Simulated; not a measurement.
The system is MgCdS2.

```
CELL_PARAMETERS angstrom
3.80768 0.00000 0.00000
0.00000 3.80768 0.00000
0.00000 0.00000 5.38570
ATOMIC_POSITIONS crystal
Cd 0.00000 0.00000 0.00000
S 0.50000 0.50000 0.00000
S 0.00000 0.00000 0.50000
Mg 0.50000 0.50000 0.50000
```

The cell comes from a database or a generator and needn't be the stable form of this composition.

- Program: an electronic-structure code
- Task: relaxation of cell and atoms
- Functional: PBE0
- Potentials or basis: built-in PAW
- Cutoff: 420 eV (not typed: the program's choice for these potentials)
- k mesh: 4 × 4 × 4
- Occupations: fermi-dirac, width 0.05 eV
- Spin: no spin polarisation

At the start: volume 19.52 Å³/atom.

Question: Where does the relaxation end?

Answer: It ends after 6 steps and the volume is 19.10 Å³/atom (-2.1 %); space group P4/mmm (No. 123, to 0.05 Å).

The path:
| step | energy change (eV) | largest force (eV/Å) | volume (Å³) |
| --- | --- | --- | --- |
| 1 | 0.0000 | 0.0000 | 78.08 |
| 2 | -0.0093 | 0.0000 | 75.83 |
| 3 | -0.0101 | 0.0000 | 76.42 |
| 4 | -0.0102 | 0.0000 | 76.41 |
| 5 | -0.0102 | 0.0000 | 76.41 |
| 6 | -0.0094 | 0.0000 | 76.41 |

Final structure:
```xyz
4
Lattice="3.7867 0.0000 0.0000 0.0000 3.7867 0.0000 0.0000 0.0000 5.3290" Properties=species:S:1:pos:R:3 pbc="T T T"
Cd    0.0000    0.0000    0.0000
S     1.8933    1.8933    0.0000
S     0.0000    0.0000    2.6645
Mg    1.8933    1.8933    2.6645
```

Caveat: the plane-wave basis is chosen anew once the cell has moved, so the energies of steps on either side of that aren't comparable; the PAW data sets come from PBE, with cores solved anew for the run's functional, which leaves a small shift of forces and pressure.

Run time: the PBE0 cell relaxation behind this (4 atoms in its input) took 80 s of wall time on one NVIDIA H100 GPU, with 2 threads of AMD EPYC 7R13 (Zen 3). The host was shared with other jobs. The program was a development build.
